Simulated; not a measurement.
# TiBe3: one candidate structure, part 2 of 2

Aim: relax TiBe3 from this start, structure listed in a database for this formula (R-3m, No. 166), and see where it ends.

DFT PBE, scalar-relativistic, plane waves, PAW.

### Step 3. Full relaxation

Input file input.yaml:

```yaml
crystal:
  lattice:
    - [2.243345273, 1.2951959972, 7.05890899]
    - [-2.243345273, 1.2951959972, 7.05890899]
    - [0.0, -2.5903919945, 7.05890899]
  atoms:
    - { symbol: Ti, position: [0.85772396, 0.85772396, 0.85772396] }
    - { symbol: Ti, position: [0.14227604, 0.14227604, 0.14227604] }
    - { symbol: Ti, position: [0.0, 0.0, 0.0] }
    - { symbol: Be, position: [0.92070593, 0.41791529, 0.41791529] }
    - { symbol: Be, position: [0.41791529, 0.41791529, 0.92070593] }
    - { symbol: Be, position: [0.41791529, 0.92070593, 0.41791529] }
    - { symbol: Be, position: [0.07929407, 0.58208471, 0.58208471] }
    - { symbol: Be, position: [0.58208471, 0.58208471, 0.07929407] }
    - { symbol: Be, position: [0.58208471, 0.07929407, 0.58208471] }
    - { symbol: Be, position: [0.66623522, 0.66623522, 0.66623522] }
    - { symbol: Be, position: [0.33376478, 0.33376478, 0.33376478] }
    - { symbol: Be, position: [0.5, 0.5, 0.5] }
basis:
  ecutwfc: 420
kpoints:
  mp_grid: { grid: [12, 12, 12] }
hamiltonian:
  xc: pbe
scf:
  occupations: { method: gaussian, width: 0.1 }
output:
  forces: true
  stress: true
  eigenvalues: true
relax:
  adjacent_minimum: "off"
  f_tol: 0.01
  max_steps: 80
  cell: { stress_tol: 0.05 }
```

On the command line:

```
> dft run input.yaml --threads 1 --pin off --max-ram 2560MiB --backend cpu --events-out ev --progress --plain --runs-dir out
```

The program printed:

```text
Warning: RAYON_NUM_THREADS=1 ignored (pool sized by the plan → 1); use --threads N
basis.fft_grid_basis auto: the FFT boxes are laid along the combinations [[1, 0, -1], [0, 1, -1], [0, 0, 1]] of the cell's own vectors, 4.487, 4.487 and 7.519 Å long. The dense box has 30×30×54 points. Along the cell's own vectors, as sized, it would have 54×54×54, 3.24 times as many. Of the 12 symmetry operations that the crystal satisfies within crystal.symmetry.tolerance (time reversal apart; of a slab, those that keep its plane) the dense box along the cell's own vectors carries 12, and the one as laid loses 8 of those. basis.fft_grid_basis: typed keeps the cell's own vectors: state it where this run's energies or levels are differenced outside the engine with another run's, or held beside a run that keeps those vectors.
Engine: dft, aarch64-unknown-linux-gnu
Pseudopotentials: kind: paw
Pseudopotential: Ti, paw, valence charge 12, recommended cutoff 420 eV (normal), Ti.paw
Pseudopotential: Be, paw, valence charge 2, recommended cutoff 420 eV (normal), Be.paw
Functional definition: PBE
  parameter kappa = 0.804
  parameter beta = 0.06672455060314922
  exchange = pbe_x(kappa = kappa, mu = beta*pi^2/3)
  correlation = pbe_c(beta = beta)
Crystal: 12 atoms, lattice volume = 123.061 Å³
Basis set: ecut = 420 eV, 2429 PW (Γ), FFT grids on a1−a3, a2−a3, a3, exchange–correlation on 60×60×108 points (8 copies of the dense FFT grid, shifted against one another)
Bands: 39, of which v1, the nominal top of the filled ones, is band 27 counted from 1 (26 counted from 0)
Symmetry: 12 space group operations
Space group: R-3m (ITA 166), of the structure as read, at distance tolerance 5.0e-5 Å
k-points: 189 of 1728
Non-local potential: Ti, projectors of the file, l = 0: 3, l = 1: 2, l = 2: 3, l = 3: 1
Non-local potential: Be, projectors of the file, l = 0: 2, l = 1: 2, l = 2: 1
PAW form: soft (Blöchl's): semilocal exchange-correlation on the pseudo side does not see the compensation charge
PAW one-centre angular grid: Ti, 590 points (default); XC on 64 Gauss nodes
PAW one-centre angular grid: Be, 110 points (default); XC on 64 Gauss nodes
Initial density: superposition of atomic densities (neutral atoms: chi_scale 0, normalization atom), corrected by the library's trained network
Initial wavefunctions: pseudopotential atomic-orbital guess
Functional: x = pbe(κ = 0.804, μ = 0.2195149727645171), c = pbe(β = 0.06672455060314922)
SCF iter   1: F=—  HF=-8336.191936 eV  |F-HF|=—  |Δ(HF+E_count)|=         —  Δρ=3.24e-3  dr2=1.78e-2  ethr=1.77e-3  ⟨swp⟩=9.0  Hψ=39382  notcnv=0  defer=41
preconditioner: auto → Kerker (q_TF=auto, 2.378 Å⁻¹)  [metal: Δε(μ)=0.001 eV  Ē_g=5.108 eV  σ=0.100 eV  W_gap=0.01  n_scr=28 (ndim 8)  ℏωp=18.3 eV  f_vac=0.000  D(μ)=11.84/eV (n_scr^D=134)]
SCF iter   2: F=—  HF=-8336.188519 eV  |F-HF|=—  |Δ(HF+E_count)|=   3.42e-3  Δρ=1.66e-3  dr2=3.86e-3  ethr=3.29e-5  ⟨swp⟩=1.0  Hψ=8884  notcnv=0  defer=44
SCF iter   3: F=—  HF=-8336.187982 eV  |F-HF|=—  |Δ(HF+E_count)|=   5.37e-4  Δρ=3.54e-4  dr2=1.62e-4  ethr=7.15e-6  ⟨swp⟩=2.2  Hψ=9649  notcnv=0  defer=44
SCF iter   4: F=—  HF=-8336.187949 eV  |F-HF|=—  |Δ(HF+E_count)|=   3.27e-5  Δρ=4.96e-5  dr2=3.83e-6  ethr=2.99e-7  ⟨swp⟩=2.0  Hψ=9239  notcnv=0  defer=44
SCF iter   5: F=—  HF=-8336.187910 eV  |F-HF|=—  |Δ(HF+E_count)|=   3.91e-5  Δρ=8.94e-6  dr2=8.52e-8  ethr=7.09e-9  ⟨swp⟩=2.6  Hψ=10525  notcnv=0  defer=44
SCF iter   6: F=-8336.187910 eV  HF=-8336.187910 eV  |F-HF|=7.35e-9  |Δ(HF+E_count)|=   1.17e-8  Δρ=2.23e-6  dr2=8.85e-9  ethr=1.58e-10  ⟨swp⟩=5.6  Hψ=26614  notcnv=0
SCF 1 converged in 6 iterations: F = -8336.187910 eV  dr2 = 8.85e-9
relax step   1: F+E_penalty+E_count = -8336.18790976 eV  Δ(F+E_penalty+E_count) = +0.000e0 eV  max|allowed force component| = 7.477e-2 eV/Å  Δτ_max = 0.0000 Å  P = -0.483 GPa  Ω = 123.061 Å³  (6 SCF iters, dr2 threshold 1.00e-7 eV, accepted)
Crystal: 12 atoms, lattice volume = 122.532 Å³
Basis set: ecut = 420 eV, 2435 PW (Γ), FFT grids on a1−a3, a2−a3, a3, exchange–correlation on 60×60×108 points (8 copies of the dense FFT grid, shifted against one another)
Initial density: handed on by an earlier stage of this run
Initial wavefunctions: those handed on with the density
iter 1 solved again at ethr=6.21e-6 eV; its pass at ethr=3.10e-3 eV (dr2=3.35e-3 eV) is discarded
SCF iter   1: F=—  HF=-8336.193004 eV  |F-HF|=—  |Δ(HF+E_count)|=         —  Δρ=1.01e-3  dr2=3.36e-3  ethr=6.21e-6  ⟨swp⟩=1.9  Hψ=33943  notcnv=0
preconditioner: auto → Kerker (q_TF=auto, 2.380 Å⁻¹)  [metal: Δε(μ)=0.002 eV  Ē_g=5.139 eV  σ=0.100 eV  W_gap=0.01  n_scr=28 (ndim 8)  ℏωp=18.4 eV  f_vac=0.000  D(μ)=11.59/eV (n_scr^D=134)]
SCF iter   2: F=—  HF=-8336.192751 eV  |F-HF|=—  |Δ(HF+E_count)|=   2.54e-4  Δρ=3.90e-4  dr2=4.92e-4  ethr=6.21e-6  ⟨swp⟩=1.0  Hψ=7371  notcnv=0
SCF iter   3: F=—  HF=-8336.192654 eV  |F-HF|=—  |Δ(HF+E_count)|=   9.70e-5  Δρ=9.63e-5  dr2=1.17e-5  ethr=9.10e-7  ⟨swp⟩=1.0  Hψ=7371  notcnv=0
iter 4 did not close the SCF: its close was put off for the readings that it lacked (scf_convergence_deferred on its scf_iter line)
SCF iter   4: F=-8336.192652 eV  HF=-8336.192652 eV  |F-HF|=5.61e-7  |Δ(HF+E_count)|=   1.81e-6  Δρ=2.16e-5  dr2=7.82e-7  ethr=2.16e-8  ⟨swp⟩=2.2  Hψ=9961  notcnv=0
iter 5 did not close the SCF: its close was put off for the readings that it lacked (scf_convergence_deferred on its scf_iter line)
SCF iter   5: F=-8336.192652 eV  HF=-8336.192652 eV  |F-HF|=7.08e-9  |Δ(HF+E_count)|=   8.77e-8  Δρ=2.58e-6  dr2=1.06e-8  ethr=1.45e-9  ⟨swp⟩=1.6  Hψ=9017  notcnv=0
SCF iter   6: F=-8336.192652 eV  HF=-8336.192652 eV  |F-HF|=2.93e-10  |Δ(HF+E_count)|=  7.97e-10  Δρ=6.63e-7  dr2=4.40e-10  ethr=1.95e-11  ⟨swp⟩=1.3  Hψ=20326  notcnv=0
SCF 2 converged in 6 iterations: F = -8336.192652 eV  dr2 = 4.40e-10
relax step   2: F+E_penalty+E_count = -8336.19265199 eV  Δ(F+E_penalty+E_count) = -4.742e-3 eV  max|allowed force component| = 3.839e-2 eV/Å  Δτ_max = 0.0074 Å  P = +0.034 GPa  Ω = 122.532 Å³  energy of the carried Pulay correction = +1.054e-4 eV  (6 SCF iters, dr2 threshold 1.20e-6 eV, accepted)
Crystal: 12 atoms, lattice volume = 122.560 Å³
iter 1 solved again at ethr=2.20e-6 eV; its pass at ethr=3.10e-3 eV (dr2=1.19e-3 eV) is discarded
SCF iter   1: F=—  HF=-8336.193025 eV  |F-HF|=—  |Δ(HF+E_count)|=         —  Δρ=5.26e-4  dr2=1.18e-3  ethr=2.20e-6  ⟨swp⟩=1.0  Hψ=27223  notcnv=0
preconditioner: auto → Kerker (q_TF=auto, 2.380 Å⁻¹)  [metal: Δε(μ)=0.001 eV  Ē_g=5.131 eV  σ=0.100 eV  W_gap=0.00  n_scr=28 (ndim 8)  ℏωp=18.4 eV  f_vac=0.000  D(μ)=11.66/eV (n_scr^D=134)]
SCF iter   2: F=—  HF=-8336.192980 eV  |F-HF|=—  |Δ(HF+E_count)|=   4.56e-5  Δρ=2.30e-4  dr2=2.21e-4  ethr=2.18e-6  ⟨swp⟩=1.0  Hψ=7371  notcnv=0
SCF iter   3: F=—  HF=-8336.192965 eV  |F-HF|=—  |Δ(HF+E_count)|=   1.43e-5  Δρ=4.69e-5  dr2=3.19e-6  ethr=4.09e-7  ⟨swp⟩=1.0  Hψ=7371  notcnv=0
SCF iter   4: F=—  HF=-8336.192909 eV  |F-HF|=—  |Δ(HF+E_count)|=   5.65e-5  Δρ=1.22e-5  dr2=2.77e-7  ethr=5.91e-9  ⟨swp⟩=2.1  Hψ=9437  notcnv=0
iter 5 did not close the SCF: its close was put off for the readings that it lacked (scf_convergence_deferred on its scf_iter line)
SCF iter   5: F=-8336.192909 eV  HF=-8336.192909 eV  |F-HF|=7.28e-10  |Δ(HF+E_count)|=   1.83e-8  Δρ=1.50e-6  dr2=2.42e-9  ethr=5.13e-10  ⟨swp⟩=1.0  Hψ=7371  notcnv=0
SCF iter   6: F=-8336.192909 eV  HF=-8336.192909 eV  |F-HF|=1.31e-10  |Δ(HF+E_count)|=  1.82e-11  Δρ=3.56e-7  dr2=1.76e-10  ethr=4.49e-12  ⟨swp⟩=2.0  Hψ=19827  notcnv=0
SCF 3 converged in 6 iterations: F = -8336.192909 eV  dr2 = 1.76e-10
relax step   3: F+E_penalty+E_count = -8336.19290879 eV  Δ(F+E_penalty+E_count) = -2.568e-4 eV  max|allowed force component| = 6.659e-3 eV/Å  Δτ_max = 0.0034 Å  P = +0.012 GPa  Ω = 122.560 Å³  energy of the carried Pulay correction = +9.986e-5 eV  (6 SCF iters, dr2 threshold 9.21e-8 eV, accepted)
Initial wavefunctions: pseudopotential atomic-orbital guess (no wavefunctions were taken with the density)
iter 1 solved again at ethr=3.24e-7 eV; its pass at ethr=3.10e-3 eV (dr2=1.75e-4 eV) is discarded
SCF iter   1: F=—  HF=-8336.192851 eV  |F-HF|=—  |Δ(HF+E_count)|=         —  Δρ=4.43e-5  dr2=5.66e-8  ethr=3.24e-7  ⟨swp⟩=2.4  Hψ=53144  notcnv=0
eigensolver tolerance schedule: the retry pair's looser diagonalisation over-reported the residual by 3086.84 of it (diagonalisation noise at 0.48 of the residual, at the tolerance the schedule requests for it); recorded, not acted on — ethr = c·dr2/N_el stays at c = 1.0e-1
preconditioner: auto → Kerker (q_TF=auto, 2.380 Å⁻¹)  [metal: Δε(μ)=0.001 eV  Ē_g=5.132 eV  σ=0.100 eV  W_gap=0.01  n_scr=28 (ndim 8)  ℏωp=18.4 eV  f_vac=0.000  D(μ)=11.65/eV (n_scr^D=134)]
SCF iter   2: F=—  HF=-8336.192807 eV  |F-HF|=—  |Δ(HF+E_count)|=   4.41e-5  Δρ=2.25e-5  dr2=1.42e-8  ethr=1.05e-10  ⟨swp⟩=2.0  Hψ=10647  notcnv=0
iter 3 did not close the SCF: its close was put off for the readings that it lacked (scf_convergence_deferred on its scf_iter line)
SCF iter   3: F=-8336.192808 eV  HF=-8336.192808 eV  |F-HF|=3.69e-9  |Δ(HF+E_count)|=   1.03e-6  Δρ=1.38e-6  dr2=1.12e-10  ethr=2.62e-11  ⟨swp⟩=1.1  Hψ=7441  notcnv=0
iter 4 did not close the SCF: its close was put off for the readings that it lacked (scf_convergence_deferred on its scf_iter line)
SCF iter   4: F=-8336.192808 eV  HF=-8336.192808 eV  |F-HF|=7.28e-12  |Δ(HF+E_count)|=   3.71e-9  Δρ=1.21e-7  dr2=1.42e-11  ethr=1.00e-12  ⟨swp⟩=1.0  Hψ=7371  notcnv=0
iter 5 did not close the SCF: its close was put off for the readings that it lacked (scf_convergence_deferred on its scf_iter line)
SCF iter   5: F=-8336.192808 eV  HF=-8336.192808 eV  |F-HF|=1.82e-12  |Δ(HF+E_count)|=    0.00e0  Δρ=2.17e-8  dr2=6.61e-13  ethr=1.00e-12  ⟨swp⟩=1.0  Hψ=7371  notcnv=0
iter 6 did not close the SCF: its close was put off for the readings that it lacked (scf_convergence_deferred on its scf_iter line)
SCF iter   6: F=-8336.192808 eV  HF=-8336.192808 eV  |F-HF|=0.00e0  |Δ(HF+E_count)|=    0.00e0  Δρ=7.11e-9  dr2=1.08e-13  ethr=1.00e-12  ⟨swp⟩=1.0  Hψ=7371  notcnv=0
SCF iter   7: F=-8336.192808 eV  HF=-8336.192808 eV  |F-HF|=3.64e-12  |Δ(HF+E_count)|=    0.00e0  Δρ=1.35e-9  dr2=1.92e-15  ethr=1.00e-12  ⟨swp⟩=1.2  Hψ=16263  notcnv=0
SCF 4 converged in 7 iterations: F = -8336.192808 eV  dr2 = 1.92e-15
relax step   4: F+E_penalty+E_count = -8336.19280813 eV  Δ(F+E_penalty+E_count) = +1.007e-4 eV  max|allowed force component| = 6.657e-3 eV/Å  Δτ_max = 0.0000 Å  P = +0.011 GPa  Ω = 122.560 Å³  stress off target by 1.68e-2 GPa  SCF on the basis re-selected at this cell (its energy is not comparable with the rows above)  (7 SCF iters)
basis re-selected at this cell: Δ(F+E_penalty+E_count) = +1.007e-4 eV, ΔP = -0.000 GPa vs the last step (what re-selecting the basis moved, of the pressure what is left beyond the Pulay correction that the steps carried, after the strain that the cell walked since its last selection, with what the two solves' SCF thresholds leave and, on support functions, any second-order correction that the steps lacked; it is no measure of the basis error at this ecutwfc). This SCF's stress stands 1.68e-2 GPa from its target on what of the cell is left free (relax.cell.stress_tol is 5.00e-2 GPa) and its largest allowed force component is 6.66e-3 eV/Å (relax.f_tol is 1.00e-2 eV/Å): within both
SCF converged after 7 iterations
Free energy (F): -8336.192808 eV
Harris-Foulkes:  -8336.192808 eV  (|F-HF|=3.64e-12)
Internal energy: -8336.134544 eV  (E = F + TS)
E sigma→0 (E₀):  -8336.163676 eV
Entropy (-TS):   -0.058264 eV (-4.855 meV/atom)
Fermi energy:    9.506377 eV
--- Per-component energies (eV) ---
  E_band       = -498.153513
  E_kinetic    = 1002.327391
  E_local      = -3333.312379  (includes V_loc(G=0)·N_el)
  E_nonlocal   = 64.341686
  E_hartree    = 1422.993922
  E_xc         = -470.499963
  E_vxc        = -553.196188  (∫ρ·V_xc dr)
  E_paw        = -3678.508142  (= ΣΔE_a)
  E_vpaw       = -524.302255  (= ΣTr[D̂ρ^β])
  E_aug_tail   = 0.000388  (compensation charges beyond the density's cutoff)
  E_ewald      = -3343.477447
  E_smearing   = -0.058264  (= −TS)
  E_closure    = 0.000000  (closes the sum)
  Σ components = -8336.192808   (vs F -8336.192808, Δ=0.00e0)
--- Forces (eV/Å), atoms counted from 1 ---
  atom   1  Ti    -0.00000000     0.00000000    -0.00350998
  atom   2  Ti     0.00000000    -0.00000000     0.00350998
  atom   3  Ti    -0.00000000     0.00000000     0.00000000
  atom   4  Be     0.00373095     0.00215407     0.00125169
  atom   5  Be     0.00000000    -0.00430813     0.00125169
  atom   6  Be    -0.00373095     0.00215407     0.00125169
  atom   7  Be    -0.00373095    -0.00215407    -0.00125169
  atom   8  Be    -0.00000000     0.00430813    -0.00125169
  atom   9  Be     0.00373095    -0.00215407    -0.00125169
  atom  10  Be    -0.00000000     0.00000000    -0.00665702
  atom  11  Be     0.00000000    -0.00000000     0.00665702
  atom  12  Be    -0.00000000     0.00000000     0.00000000
  max |Σ_I F_I| component: 3.04e-18 eV/Å
--- Stress (GPa, compression-positive) ---
        0.016801       0.000000      -0.000000
        0.000000       0.016801       0.000000
       -0.000000       0.000000       0.000344
  P = ⅓ Tr σ = 0.0113 GPa (0.113 kbar)
--- Band table (eV; the first three rows and the last of 189) ---
  k-point 0: bands = ["-47.1272", "-46.7874", "-46.6865", "-23.4074", "-23.4074", "-23.3491", "-23.1649", "-23.1649", "-23.0268", "-22.9781", "-22.8817", "-22.8817", "0.7613", "3.0889", "3.3763", "6.7818", "6.8807", "6.9867", "6.9867", "7.4797", "7.4797", "7.6361", "8.1978", "8.1978", "8.3186", "8.3186", "9.1854", "9.2302", "9.2302", "11.7225", "12.1099", "12.1099", "12.4630", "12.6247", "12.6247", "13.4549", "13.4549", "13.8909", "13.8909"]
  k-point 1: bands = ["-47.1272", "-46.7859", "-46.6880", "-23.4078", "-23.4075", "-23.3493", "-23.1674", "-23.1652", "-23.0311", "-22.9750", "-22.8804", "-22.8793", "0.8226", "3.0833", "3.4818", "6.2319", "6.5802", "6.9615", "7.4303", "7.5068", "7.6592", "7.7362", "8.1105", "8.2533", "8.3066", "8.3448", "9.1968", "9.2396", "9.2509", "11.7482", "12.0361", "12.0987", "12.2382", "12.4206", "12.6033", "13.1752", "13.3172", "14.0054", "14.0352"]
  k-point 2: bands = ["-47.1272", "-46.7814", "-46.6925", "-23.4089", "-23.4079", "-23.3499", "-23.1740", "-23.1658", "-23.0428", "-22.9664", "-22.8774", "-22.8730", "1.0045", "3.1207", "3.7377", "5.5567", "6.1063", "6.9013", "7.5754", "7.5816", "7.7363", "7.9473", "8.1057", "8.2680", "8.3993", "8.4359", "9.2118", "9.3093", "9.4067", "11.4486", "11.8897", "11.9443", "12.1015", "12.1340", "12.5413", "12.7204", "12.9589", "13.9921", "14.3350"]
  k-point 188: bands = ["-47.1272", "-46.7876", "-46.6863", "-23.4076", "-23.4076", "-23.3501", "-23.1644", "-23.1644", "-23.0028", "-23.0012", "-22.8819", "-22.8819", "1.1411", "1.7338", "5.6931", "5.7297", "6.8929", "6.9235", "6.9235", "6.9346", "7.5940", "7.5940", "7.9745", "7.9745", "8.6143", "8.6143", "9.1863", "9.1863", "9.2723", "11.2291", "11.5773", "11.5773", "12.5751", "12.5751", "13.2169", "13.8717", "13.8717", "14.6603", "14.6603"]
--- Relaxed structure (3 steps of the walk, 3 accepted, 1 SCFs on fresh bases) ---
  F+E_penalty+E_count = -8336.19280813 eV   max|allowed force component| = 6.657e-3 eV/Å   (the final SCF, on the basis selected at the relaxed cell)
  cell:  # Å, volume = 122.5601 Å³
    - [2.2352099051468888, 1.2904990404151544, 7.081444865959627]
    - [-2.2352099051468888, 1.2904990404151544, 7.081444865959627]
    - [-1.0351946926627505e-33, -2.5809980808804682, 7.081444865950486]
  atoms:
    - { symbol: Ti, position: [0.8579131027085017, 0.8579131027085017, 0.8579131027085019] }
    - { symbol: Ti, position: [0.14208689729149815, 0.14208689729149815, 0.14208689729149812] }
    - { symbol: Ti, position: [2.0007681721443022e-20, 1.598020623077649e-20, 7.53025571172019e-21] }
    - { symbol: Be, position: [0.9216585736374157, 0.4174321162104906, 0.4174321162104907] }
    - { symbol: Be, position: [0.4174321162104908, 0.4174321162104908, 0.9216585736374158] }
    - { symbol: Be, position: [0.4174321162104906, 0.9216585736374157, 0.4174321162104907] }
    - { symbol: Be, position: [0.07834142636258434, 0.5825678837895093, 0.5825678837895093] }
    - { symbol: Be, position: [0.5825678837895092, 0.5825678837895092, 0.07834142636258434] }
    - { symbol: Be, position: [0.5825678837895093, 0.07834142636258434, 0.5825678837895093] }
    - { symbol: Be, position: [0.6658866908508821, 0.6658866908508821, 0.6658866908508823] }
    - { symbol: Be, position: [0.3341133091491177, 0.3341133091491177, 0.3341133091491177] }
    - { symbol: Be, position: [0.49999999999999994, 0.49999999999999994, 0.49999999999999994] }
```

Run time: 5 min. Hardware: 1 thread of Arm Neoverse V1, shared host; peak memory 0.88 GiB.

Relaxation path:

| step | E - E(step 1) (eV/cell) | largest force component (eV/Å) | pressure (GPa) | volume (Å³) |
| --- | --- | --- | --- | --- |
| 1 | 0.0000 | 0.0748 | -0.48 | 123.06 |
| 2 | -0.0047 | 0.0384 | 0.03 | 122.53 |
| 3 | -0.0050 | 0.0067 | 0.01 | 122.56 |
| 4 | -0.0049 | 0.0067 | 0.01 | 122.56 |

Step 1 is the start. Step 4 repeats the geometry before it on a plane-wave basis chosen anew for that cell, so its energy need not be comparable with the rows above.

Lengths and angles in the start's conventional setting:

|  | before | after | change |
| --- | --- | --- | --- |
| a (Å) | 4.487 | 4.470 | -0.4 % |
| b (Å) | 4.487 | 4.470 | -0.4 % |
| c (Å) | 21.177 | 21.244 | +0.3 % |
| volume (Å³/atom) | 10.26 | 10.21 | -0.4 % |
| shortest distance (Å) | 2.149 | 2.147 | -0.1 % |
| space group (0.01 Å) | R-3m | R-3m | same |

The run keeps the 12 symmetry operations of the start, so it could not have lowered the symmetry.

### Step 4. Results

The summary covers parts 1 to 2. Changes of volume or cell count from the first structure of part 1.

Formation energies count from the elements, computed with the same settings in runs not shown here.

| quantity | value |
| --- | --- |
| cell (conventional) | a = 4.470 Å, b = 4.470 Å, c = 21.244 Å, α = 90.00°, β = 90.00°, γ = 120.00° |
| space group | R-3m (No. 166) |
| volume | 10.21 Å³/atom |
| gap on the mesh | none (metal) |
| formation energy from the elements | -0.190 eV/atom |

**Reading.** The space group stayed R-3m, and from the first guess the volume went from 10.26 to 10.21 Å³/atom. With -0.19 eV/atom it lies under the elements, which doesn't yet make it stable against other compounds of them.
